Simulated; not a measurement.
# ZnO: stress in a strained cell

Aim: deform ZnO (zz strain of +1 %) and compute stress, forces and field gradients with LAPW, PAW and all-electron datasets made for the crystal.

Computed with an electronic-structure code (DFT LDA, scalar-relativistic, unless a step's input says otherwise).

**1. The starting structure**

Symmetry: P6_3mc, No. 186, hexagonal system. The conventional cell has a = 3.249 Å, b = 3.249 Å, c = 5.204 Å, α = 90.00°, β = 90.00°, γ = 120.00°. Around Zn (site symmetry 3m) lie 4 O at 1.97 to 1.99 Å. Around O (site symmetry 3m) lie 4 Zn at 1.97 to 1.99 Å.

Structure file:

```
CELL_PARAMETERS angstrom
3.24940 0.00000 0.00000
-1.62470 2.81406 0.00000
0.00000 0.00000 5.20380
ATOMIC_POSITIONS crystal
Zn 0.33333 0.66667 0.00000
Zn 0.66667 0.33333 0.50000
O 0.33333 0.66667 0.38210
O 0.66667 0.33333 0.88210
```

Atoms are numbered in the order of the input: Zn1, Zn2, O3, O4.

**2. The deformed structure**

Space group P6_3mc before, P6_3mc after.

**3. Full-potential LAPW**

input.yaml reads:

```yaml
crystal:
  lattice:
    - [3.2493987239, 0.0, 0.0]
    - [-1.6246993619, 2.8140618419, 0.0]
    - [0.0, 0.0, 5.255838]
  atoms:
    - { symbol: Zn, position: [0.3333333333, 0.6666666667, 0.0] }
    - { symbol: Zn, position: [0.6666666667, 0.3333333333, 0.5] }
    - { symbol: O, position: [0.3333333333, 0.6666666667, 0.3821] }
    - { symbol: O, position: [0.6666666667, 0.3333333333, 0.8821] }
kpoints:
  mp_grid: { grid: [8, 8, 5] }
  band_path:
    path:
      - [0.0, 0.0, 0.0]
      - [0.5, 0.0, 0.0]
      - [0.3333333333, 0.3333333333, 0.0]
      - [0.0, 0.0, 0.0]
      - [0.0, 0.0, 0.5]
      - [0.5, 0.0, 0.5]
      - [0.3333333333, 0.3333333333, 0.5]
      - [0.0, 0.0, 0.5]
      - [0.5, 0.0, 0.5]
    npoints: 5
scf:
  occupations: { method: fermi_dirac, width: 0.01 }
hamiltonian:
  xc: lda
  pseudopotentials: { kind: all_electron, lapw: { basis_error: 0.0005 } }
output:
  forces: true
  stress: true
  eigenvalues: true
```

Started as:

```console
> dft run input.yaml --threads 1 --pin off --max-ram 4096MiB --backend cpu --events-out ev --progress --plain --runs-dir out
```

Log (excerpt; [...] marks lines left out):

```text
LAPW: plane waves up to 11.002 Å⁻¹, error target 5.0e-4 eV per atom; small_component_spin mean_spin; O in spheres of 0.889 Å, 8 of its electrons in bands, Dirac shells []; Zn in spheres of 1.087 Å, 20 of its electrons in bands, Dirac shells []
[...]
Pseudopotentials: kind: all_electron
Pseudopotential: Zn, LAPW, valence charge 20, Koelling and Harmon's equation, gaussian nucleus
Pseudopotential: O, LAPW, valence charge 8, Koelling and Harmon's equation, gaussian nucleus
Functional definition: SPW92
[...]
Crystal: 4 atoms, lattice volume = 48.059 Å³
Basis set: ecut = 461.19503664651967 eV, 1099 PW (Γ), exchange–correlation at level 2
Bands: 34, of which v1, the nominal top of the filled ones, is band 28 counted from 1 (27 counted from 0)
Symmetry: 12 space group operations
Space group: P63mc (ITA 186), of the structure as read, at distance tolerance 3.6e-5 Å
k-points: 30 of 320 (time reversal used)
[...]
SCF iter   1: F=—  HF=-101677.114972 eV  |F-HF|=—  |Δ(HF+E_count)|=         —  Δρ=1.07e-1  dr2=6.78e0  ethr=1.21e-2  ⟨swp⟩=2.0  Hψ=6444  notcnv=0
[...]
the basis was enlarged: its passes take 316.0 KiB over the memory plan, 1 of 1 planned eigensolver slots
[...]
SCF iter   9: F=-101674.067956 eV  HF=-101674.067956 eV  |F-HF|=1.10e-8  |Δ(HF+E_count)|=   7.13e-9  Δρ=6.87e-6  dr2=2.80e-8  ethr=1.24e-9  ⟨swp⟩=2.0  Hψ=2910  notcnv=0
[...]
NSCF: frozen V_eff on 41 k-points
SCF converged after 9 iterations
Free energy (F): -101674.067956 eV
[...]
E sigma→0 (E₀):  -101674.067956 eV
Fermi energy:    8.833167 eV
[...]
--- Forces (eV/Å), atoms counted from 1 ---
  atom   1  Zn    -0.00000000    -0.00000000     0.10149217
  atom   2  Zn     0.00000000     0.00000000     0.10149217
  atom   3  O     -0.00000000    -0.00000000    -0.10150399
  atom   4  O      0.00000000     0.00000000    -0.10150399
[...]
--- Stress (GPa, compression-positive) ---
       -7.809894      -0.000000       0.000000
       -0.000000      -7.809894      -0.000000
        0.000000       0.000000      -9.110044
  P = ⅓ Tr σ = -8.2433 GPa (-82.433 kbar)
--- Band table (eV; the first three rows and the last of 30) ---
[...]
```

It took 19 s on 1 thread of AMD EPYC 9R45 (Zen 5), shared host; peak memory 0.46 GiB.

Result: pressure -8.24 GPa; gap 0.72 eV, direct at Γ; largest force 0.102 eV/Å.

**4. Frozen-core PAW**

input.yaml reads:

```yaml
crystal:
  lattice:
    - [3.2493987239, 0.0, 0.0]
    - [-1.6246993619, 2.8140618419, 0.0]
    - [0.0, 0.0, 5.255838]
  atoms:
    - { symbol: Zn, position: [0.3333333333, 0.6666666667, 0.0] }
    - { symbol: Zn, position: [0.6666666667, 0.3333333333, 0.5] }
    - { symbol: O, position: [0.3333333333, 0.6666666667, 0.3821] }
    - { symbol: O, position: [0.6666666667, 0.3333333333, 0.8821] }
kpoints:
  mp_grid: { grid: [8, 8, 5] }
scf:
  occupations: { method: fermi_dirac, width: 0.01 }
hamiltonian:
  xc: lda
  pseudopotentials: { kind: paw }
output:
  forces: true
  stress: true
  eigenvalues: true
  efg: { contact_densities: true }
```

Started as:

```console
> dft run input.yaml --threads 1 --pin off --max-ram 4096MiB --backend cpu --events-out ev --progress --plain --runs-dir out
```

Log:

```text
Engine: dft
Pseudopotentials: kind: paw
Pseudopotential: Zn, paw, valence charge 12, recommended cutoff 420 eV (normal)
Pseudopotential: O, paw, valence charge 6, recommended cutoff 420 eV (normal)
[... 1 set-up line as earlier in the session ...]
  exchange = slater_x
  correlation = pw_c
Crystal: 4 atoms, lattice volume = 48.059 Å³
Basis set: ecut = 420 eV, 941 PW (Γ)
Bands: 22, of which v1, the nominal top of the filled ones, is band 18 counted from 1 (17 counted from 0)
[... 2 set-up lines as earlier in the session ...]
k-points: 30 of 320 (time reversal used)
Non-local potential: Zn, projectors of the file, l = 0: 2, l = 1: 2, l = 2: 3, l = 3: 1
Non-local potential: O, projectors of the file, l = 0: 2, l = 1: 2, l = 2: 1
PAW form: soft (Blöchl's): semilocal exchange-correlation on the pseudo side does not see the compensation charge
PAW frozen core: Zn, regenerated for the run's functional, and the local potential with it (the file was generated under x = pbe(κ = 0.804, μ = 0.2195149727645171), c = pbe(β = 0.06672455060314922))
PAW frozen core: O, regenerated for the run's functional, and the local potential with it (the file was generated under x = pbe(κ = 0.804, μ = 0.2195149727645171), c = pbe(β = 0.06672455060314922))
PAW one-centre angular grid: Zn, 590 points (default); XC on 64 Gauss nodes
PAW one-centre angular grid: O, 110 points (default); XC on 64 Gauss nodes
Initial density: superposition of atomic densities (neutral atoms: chi_scale 0, normalization atom), corrected by the library's trained network
Initial wavefunctions: pseudopotential atomic-orbital guess
Functional: x = slater, c = lda
SCF iter   1: F=—  HF=-7603.900499 eV  |F-HF|=—  |Δ(HF+E_count)|=         —  Δρ=1.87e-2  dr2=1.45e-1  ethr=1.77e-3  ⟨swp⟩=6.0  Hψ=2951  notcnv=0
preconditioner: auto → Resta (q_TF=auto, 2.600 Å⁻¹)  ε∞=7.7  [insulator: Δε(μ)=0.524 eV  Ē_g=12.441 eV  σ=0.010 eV  W_gap=1.00  n_scr=22 (ndim 8)  ℏωp=32.1 eV  f_vac=0.039  D(μ)=0.00/eV (n_scr^D=0)  ε∞_Penn≈7.7]
SCF iter   2: F=—  HF=-7603.863697 eV  |F-HF|=—  |Δ(HF+E_count)|=   3.68e-2  Δρ=3.91e-3  dr2=2.68e-3  ethr=4.02e-4  ⟨swp⟩=3.0  Hψ=1555  notcnv=0
SCF iter   3: F=—  HF=-7603.862953 eV  |F-HF|=—  |Δ(HF+E_count)|=   7.44e-4  Δρ=2.06e-3  dr2=1.18e-3  ethr=7.44e-6  ⟨swp⟩=3.0  Hψ=1308  notcnv=0
SCF iter   4: F=—  HF=-7603.862565 eV  |F-HF|=—  |Δ(HF+E_count)|=   3.89e-4  Δρ=3.77e-4  dr2=3.87e-5  ethr=3.28e-6  ⟨swp⟩=3.0  Hψ=1313  notcnv=0
SCF iter   5: F=—  HF=-7603.862559 eV  |F-HF|=—  |Δ(HF+E_count)|=   5.39e-6  Δρ=1.49e-4  dr2=1.03e-5  ethr=1.08e-7  ⟨swp⟩=2.0  Hψ=1140  notcnv=0
SCF iter   6: F=—  HF=-7603.862559 eV  |F-HF|=—  |Δ(HF+E_count)|=   1.23e-7  Δρ=6.53e-5  dr2=1.99e-6  ethr=2.85e-8  ⟨swp⟩=3.0  Hψ=1259  notcnv=0
SCF iter   7: F=—  HF=-7603.862559 eV  |F-HF|=—  |Δ(HF+E_count)|=   1.89e-7  Δρ=1.98e-5  dr2=1.96e-7  ethr=5.54e-9  ⟨swp⟩=2.6  Hψ=1166  notcnv=0
SCF iter   8: F=-7603.862559 eV  HF=-7603.862559 eV  |F-HF|=7.58e-10  |Δ(HF+E_count)|=   1.69e-8  Δρ=2.57e-6  dr2=4.43e-9  ethr=2.78e-10  ⟨swp⟩=4.0  Hψ=2335  notcnv=0
SCF 1 converged in 8 iterations: F = -7603.862559 eV  dr2 = 4.43e-9
SCF converged after 8 iterations
Free energy (F): -7603.862559 eV
Harris-Foulkes:  -7603.862559 eV  (|F-HF|=7.58e-10)
Internal energy: -7603.862559 eV  (E = F + TS)
E sigma→0 (E₀):  -7603.862559 eV
Fermi energy:    6.994305 eV
--- Per-component energies (eV) ---
  E_band       = 44.615264
  E_kinetic    = 608.762722
  E_local      = -4022.374103  (includes V_loc(G=0)·N_el)
  E_nonlocal   = 1343.837592
  E_hartree    = 1643.899595
  E_xc         = -413.206265
  E_vxc        = -290.035475  (∫ρ·V_xc dr)
  E_paw        = -3814.896906  (= ΣΔE_a)
  E_vpaw       = -883.382090  (= ΣTr[D̂ρ^β])
  E_aug_tail   = 0.004338  (compensation charges beyond the density's cutoff)
  E_ewald      = -2953.197659
  E_core_change = 3.308126  (= ΣΔE_core)
  E_smearing   = -0.000000  (= −TS)
  E_closure    = -0.000000  (closes the sum)
  Σ components = -7603.862559   (vs F -7603.862559, Δ=0.00e0)
--- Forces (eV/Å), atoms counted from 1 ---
  atom   1  Zn     0.00000000     0.00000000     0.09946887
  atom   2  Zn    -0.00000000    -0.00000000     0.09946887
  atom   3  O     -0.00000000    -0.00000000    -0.09950336
  atom   4  O      0.00000000     0.00000000    -0.09950336
  max |Σ_I F_I| component: 6.90e-5 eV/Å
--- Stress (GPa, compression-positive) ---
       -7.836185      -0.000000      -0.000000
       -0.000000      -7.836185       0.000000
        0.000000       0.000000      -9.099002
  P = ⅓ Tr σ = -8.2571 GPa (-82.571 kbar)
--- PAW observables at the nuclei: V_zz in 10²¹ V/m², potentials from the cell's mean, atoms counted from 1 ---
  atom   1  Zn V_zz =    +1.156398   η = 0.0000   by run symmetry: allowed
            electrostatic potential = -3944.594860 V   contact ρ = 165728.702627 e/Å³
  atom   2  Zn V_zz =    +1.156398   η = 0.0000   by run symmetry: allowed
            electrostatic potential = -3944.594860 V   contact ρ = 165728.702627 e/Å³
  atom   3  O  V_zz =    -0.239142   η = 0.0000   by run symmetry: allowed
            electrostatic potential = -623.081013 V   contact ρ = 2124.726736 e/Å³
  atom   4  O  V_zz =    -0.239142   η = 0.0000   by run symmetry: allowed
            electrostatic potential = -623.081013 V   contact ρ = 2124.726736 e/Å³
--- Band table (eV; the first three rows and the last of 30) ---
  k-point 0: bands = ["-11.0996", "-10.3561", "0.8862", "0.8862", "0.9749", "1.0168", "1.0605", "1.0605", "2.0400", "2.0400", "2.2437", "2.2437", "2.5502", "5.8783", "5.8783", "6.5243", "6.6375", "6.6375", "7.3441", "11.6840", "14.6155", "19.3202"]
  k-point 1: bands = ["-11.0325", "-10.4312", "0.8647", "0.8949", "0.8949", "0.9067", "1.0352", "1.0352", "2.0663", "2.0663", "2.2319", "2.2319", "2.9791", "5.7975", "5.9519", "5.9519", "6.5656", "6.5656", "8.1857", "11.3633", "14.9051", "19.0661"]
  k-point 2: bands = ["-10.8530", "-10.6235", "0.7282", "0.7741", "0.9256", "0.9256", "0.9787", "0.9787", "2.1287", "2.1287", "2.1924", "2.1924", "3.8614", "4.8350", "6.1435", "6.1435", "6.3784", "6.3784", "9.3891", "10.5228", "15.7685", "17.2121"]
  k-point 29: bands = ["-10.2260", "-10.1959", "0.8240", "0.8767", "1.1107", "1.2624", "1.6013", "1.6019", "2.0789", "2.1031", "2.4819", "2.5297", "2.8328", "2.9353", "3.7900", "4.3364", "5.2262", "5.4203", "13.5265", "13.8772", "14.6976", "15.0976"]
```

It took 1.6 s on 1 thread of AMD EPYC 9R45 (Zen 5), shared host; peak memory 0.42 GiB.

Result: pressure -8.26 GPa; gap on the k mesh 0.71 eV; largest force 0.100 eV/Å; Vzz Zn1 1.16 (η = 0.00), O3 -0.24 (η = 0.00) (10²¹ V/m²).

**5. Datasets made for this crystal**

input.yaml, as its differences from that of step 4:

```diff
@@ -16,3 +16,3 @@
   xc: lda
-  pseudopotentials: { kind: paw }
+  pseudopotentials: { kind: all_electron, datasets: crystal }
 output:
```

Started as:

```console
> dft run input.yaml --threads 1 --pin off --max-ram 4096MiB --backend cpu --events-out ev --progress --plain --runs-dir out
```

Log:

```text
hamiltonian.pseudopotentials.datasets: crystal makes datasets for this crystal and solves the spheres of its atoms anew in each pass: cutoff 460.0 eV, the density's 1840.0 eV; for an error of 0.50 meV an atom under PBE, 2.0 meV for the cell; an energy difference from a run of another recipe may be off by several times the error for the cell, under r2SCAN by more, where some 0.1 meV an atom stays at smaller errors; O in spheres of 0.905 Å, 6 of its electrons in bands; Zn in spheres of 1.064 Å, 12 of its electrons in bands, 8 on its site; only band paths and densities of states list, in semicore columns, the levels of the semicore shells that are solved separately: 3s of Zn, 3p of Zn
[... 2 set-up lines as earlier in the session ...]
Pseudopotential: Zn, paw, valence charge 20, recommended cutoff 460 eV (normal), Koelling and Harmon's equation, gaussian nucleus
Pseudopotential: O, paw, valence charge 6, recommended cutoff 460 eV (normal), Koelling and Harmon's equation, gaussian nucleus
[... 3 set-up lines as earlier in the session ...]
Crystal: 4 atoms, lattice volume = 48.059 Å³
Basis set: ecut = 460 eV, 1087 PW (Γ)
Bands: 22, of which v1, the nominal top of the filled ones, is band 18 counted from 1 (17 counted from 0)
[... 2 set-up lines as earlier in the session ...]
k-points: 30 of 320 (time reversal used)
Non-local potential: Zn, projectors of the file, l = 0: 1, l = 1: 1, l = 2: 2
Non-local potential: O, projectors of the file, l = 0: 1, l = 1: 2
[... 1 set-up line as earlier in the session ...]
PAW one-centre angular grid: Zn, 590 points (default); XC on its mesh's 1839 points in the sphere
PAW one-centre angular grid: O, 110 points (default); XC on its mesh's 1911 points in the sphere
Initial density: superposition of atomic densities (neutral atoms: chi_scale 0, normalization atom)
[... 2 set-up lines as earlier in the session ...]
iter 1 solved again at ethr=2.75e-2 eV; its pass at ethr=1.00e-1 eV (dr2=9.89e0 eV) is discarded
SCF iter   1: F=—  HF=-101676.845331 eV  |F-HF|=—  |Δ(HF+E_count)|=         —  Δρ=1.39e-1  dr2=1.00e1  ethr=2.75e-2  ⟨swp⟩=2.0  Hψ=3365  notcnv=0
preconditioner: auto → Resta (q_TF=auto, 2.600 Å⁻¹)  ε∞=7.8  [insulator: Δε(μ)=1.490 eV  Ē_g=12.369 eV  σ=0.010 eV  W_gap=1.00  n_scr=22 (ndim 8)  ℏωp=32.1 eV  f_vac=0.000  D(μ)=0.00/eV (n_scr^D=0)  ε∞_Penn≈7.8]
iter 2 solved again at ethr=1.34e-3 eV; its pass at ethr=2.75e-2 eV (dr2=4.81e-1 eV) is discarded
SCF iter   2: F=—  HF=-101674.280837 eV  |F-HF|=—  |Δ(HF+E_count)|=    2.56e0  Δρ=4.44e-2  dr2=4.78e-1  ethr=1.34e-3  ⟨swp⟩=2.4  Hψ=2900  notcnv=0  defer=2
SCF iter   3: F=—  HF=-101674.128516 eV  |F-HF|=—  |Δ(HF+E_count)|=   1.52e-1  Δρ=2.40e-2  dr2=2.02e-1  ethr=1.33e-3  ⟨swp⟩=2.0  Hψ=1321  notcnv=0
SCF iter   4: F=—  HF=-101674.094018 eV  |F-HF|=—  |Δ(HF+E_count)|=   3.45e-2  Δρ=1.20e-2  dr2=3.88e-2  ethr=5.62e-4  ⟨swp⟩=3.2  Hψ=2034  notcnv=0  defer=1
SCF iter   5: F=—  HF=-101674.066400 eV  |F-HF|=—  |Δ(HF+E_count)|=   2.76e-2  Δρ=3.06e-3  dr2=3.37e-3  ethr=1.08e-4  ⟨swp⟩=3.0  Hψ=1874  notcnv=0  defer=1
SCF iter   6: F=—  HF=-101674.068437 eV  |F-HF|=—  |Δ(HF+E_count)|=   2.04e-3  Δρ=5.89e-4  dr2=1.98e-4  ethr=9.36e-6  ⟨swp⟩=2.2  Hψ=1626  notcnv=0  defer=2
SCF iter   7: F=—  HF=-101674.068464 eV  |F-HF|=—  |Δ(HF+E_count)|=   2.75e-5  Δρ=2.93e-4  dr2=3.85e-5  ethr=5.49e-7  ⟨swp⟩=2.0  Hψ=1205  notcnv=0  defer=1
SCF iter   8: F=—  HF=-101674.068478 eV  |F-HF|=—  |Δ(HF+E_count)|=   1.35e-5  Δρ=7.32e-5  dr2=1.89e-6  ethr=1.07e-7  ⟨swp⟩=3.0  Hψ=1337  notcnv=0  defer=1
SCF iter   9: F=-101674.068477 eV  HF=-101674.068478 eV  |F-HF|=7.12e-8  |Δ(HF+E_count)|=   1.58e-7  Δρ=1.51e-5  dr2=9.73e-8  ethr=5.26e-9  ⟨swp⟩=3.0  Hψ=1644  notcnv=0
SCF 1 converged in 9 iterations: F = -101674.068478 eV  dr2 = 9.73e-8
  Residual-converged pass: ⟨swp⟩=3.2  Hψ=1448  notcnv=0  max |occ|·‖R‖ = 6.6e-6 eV (tolerance 6.7e-6 eV)  dr2=9.78e-8  dr2_onsite=8.34e-8  max |Δocc| = 1.2e-20
SCF converged after 9 iterations
Free energy (F): -101674.068478 eV
Harris-Foulkes:  -101674.068478 eV  (|F-HF|=7.12e-8)
Internal energy: -101674.068478 eV  (E = F + TS)
E sigma→0 (E₀):  -101674.068478 eV
Past the cutoff: the bands carry plane waves up to 1.75 times it, of which those up to 1.5 times it add -0.000136 eV an atom, each by itself; the spheres take 0.000279 eV an atom off the energy for waves past 1.75 times it
By the cutoff:   a pressure is off by up to 0.009 GPa (1.2 times the spheres' own share and the shells' term, over an atom's volume, and 0.004 GPa: a bound that held against runs at twice the plane waves)
Past the cutoffs: a stress includes 0.0016 GPa for waves and charges beyond them, in addition to the slope of what the spheres take
In the spheres:  the bands' charges fall short by 7.4e-7 e at most (sound up to 1e-3), those of shells solved beside the bands by 7.9e-8 e (sound up to 5e-4)
Fermi energy:    8.833097 eV
--- Per-component energies (eV) ---
  The terms above E_closure are by the made datasets' own strengths, without shells solved beside the bands.
--- Forces (eV/Å), atoms counted from 1 ---
  atom   1  Zn     0.00000000     0.00000000     0.10150427
  atom   2  Zn    -0.00000000    -0.00000000     0.10150427
  atom   3  O     -0.00000000    -0.00000000    -0.10150364
  atom   4  O      0.00000000     0.00000000    -0.10150364
  max |Σ_I F_I| component: 1.26e-6 eV/Å
--- Stress (GPa, compression-positive) ---
       -7.809445      -0.000000       0.000000
       -0.000000      -7.809445      -0.000000
        0.000000       0.000000      -9.110104
  P = ⅓ Tr σ = -8.2430 GPa (-82.430 kbar)
  It holds what live shells' own plane waves past their cutoff add
--- PAW observables at the nuclei: V_zz in 10²¹ V/m², potentials from the cell's mean, atoms counted from 1 ---
  atom   1  Zn V_zz =    +1.130315   η = 0.0000   by run symmetry: allowed
            electrostatic potential = -3940.954806 V   contact ρ = 165797.133171 e/Å³
  atom   2  Zn V_zz =    +1.130315   η = 0.0000   by run symmetry: allowed
            electrostatic potential = -3940.954806 V   contact ρ = 165797.133171 e/Å³
  atom   3  O  V_zz =    -0.229332   η = 0.0000   by run symmetry: allowed
            electrostatic potential = -621.084239 V   contact ρ = 2125.238123 e/Å³
  atom   4  O  V_zz =    -0.229332   η = 0.0000   by run symmetry: allowed
            electrostatic potential = -621.084239 V   contact ρ = 2125.238123 e/Å³
--- Band table (eV; the first three rows and the last of 30) ---
  k-point 0: bands = ["-9.2560", "-8.5136", "2.7127", "2.7127", "2.8016", "2.8580", "2.8868", "2.8868", "3.8625", "3.8625", "4.0663", "4.0663", "4.3742", "7.7136", "7.7136", "8.3590", "8.4707", "8.4707", "9.1886", "13.5250"]
  k-point 1: bands = ["-9.1889", "-8.5885", "2.7022", "2.7216", "2.7216", "2.7342", "2.8617", "2.8617", "3.8888", "3.8888", "4.0545", "4.0545", "4.8063", "7.6324", "7.7871", "7.7871", "8.3998", "8.3998", "10.0293", "13.2057"]
  k-point 2: bands = ["-9.0095", "-8.7803", "2.5614", "2.6038", "2.7523", "2.7523", "2.8054", "2.8054", "3.9511", "3.9511", "4.0149", "4.0149", "5.6920", "6.6677", "7.9785", "7.9785", "8.2127", "8.2127", "11.2335", "12.3672"]
  k-point 29: bands = ["-8.3833", "-8.3532", "2.6564", "2.7100", "2.9401", "3.0927", "3.4286", "3.4294", "3.9010", "3.9250", "4.3046", "4.3519", "4.6620", "4.7647", "5.6246", "6.1716", "7.0629", "7.2571", "15.3667", "15.7179"]
```

Run time: 6.1 s. Hardware: 1 thread of AMD EPYC 9R45 (Zen 5), shared host; peak memory 0.7 GiB.

This run gives: pressure -8.24 GPa; gap on the k mesh 0.72 eV; largest force 0.102 eV/Å; Vzz Zn1 1.13 (η = 0.00), O3 -0.23 (η = 0.00) (10²¹ V/m²).

**6. Side by side**

Stress (GPa, compression positive):

| method | xx | yy | zz | yz | xz | xy |
| --- | --- | --- | --- | --- | --- | --- |
| LAPW | -7.81 | -7.81 | -9.11 | 0.00 | 0.00 | 0.00 |
| PAW | -7.84 | -7.84 | -9.10 | 0.00 | 0.00 | 0.00 |
| crystal datasets | -7.81 | -7.81 | -9.11 | 0.00 | 0.00 | 0.00 |

Forces (eV/Å):

| atom | LAPW x | LAPW y | LAPW z | PAW x | PAW y | PAW z | crystal datasets x | crystal datasets y | crystal datasets z |
| --- | --- | --- | --- | --- | --- | --- | --- | --- | --- |
| Zn1 | 0.000 | 0.000 | 0.101 | 0.000 | 0.000 | 0.099 | 0.000 | 0.000 | 0.102 |
| Zn2 | 0.000 | 0.000 | 0.101 | 0.000 | 0.000 | 0.099 | 0.000 | 0.000 | 0.102 |
| O3 | 0.000 | 0.000 | -0.102 | 0.000 | 0.000 | -0.100 | 0.000 | 0.000 | -0.102 |
| O4 | 0.000 | 0.000 | -0.102 | 0.000 | 0.000 | -0.100 | 0.000 | 0.000 | -0.102 |

```
          method  pressure (GPa)  gap on the k mesh (eV)  largest force (eV/Å)  Vzz Zn1 (10²¹ V/m²)  Vzz O3 (10²¹ V/m²)  SCF cycles, by the record's count
            LAPW           -8.24                    0.72                 0.102                    –                   –                                  9
             PAW           -8.26                    0.71                 0.100                 1.16               -0.24                                  8
crystal datasets           -8.24                    0.72                 0.102                 1.13               -0.23                                  9
```

**7. Outcome**

| quantity | value |
| --- | --- |
| pressure | LAPW -8.24, PAW -8.26, crystal datasets -8.24 GPa |
| largest shear or deviatoric stress (LAPW) | 0.87 GPa |

In words: The largest part of the stress beyond the pressure is 0.87 GPa in size, in the zz component; the atoms are carried along and not relaxed. No run of the undeformed cell stands beside it, so pressure and stress hold what the given cell had before the change, as far as its symmetry allows. PAW: stress within 0.03 GPa of LAPW, forces within 3 meV/Å. Crystal datasets: stress within 0.01 GPa of LAPW, forces within 1 meV/Å.
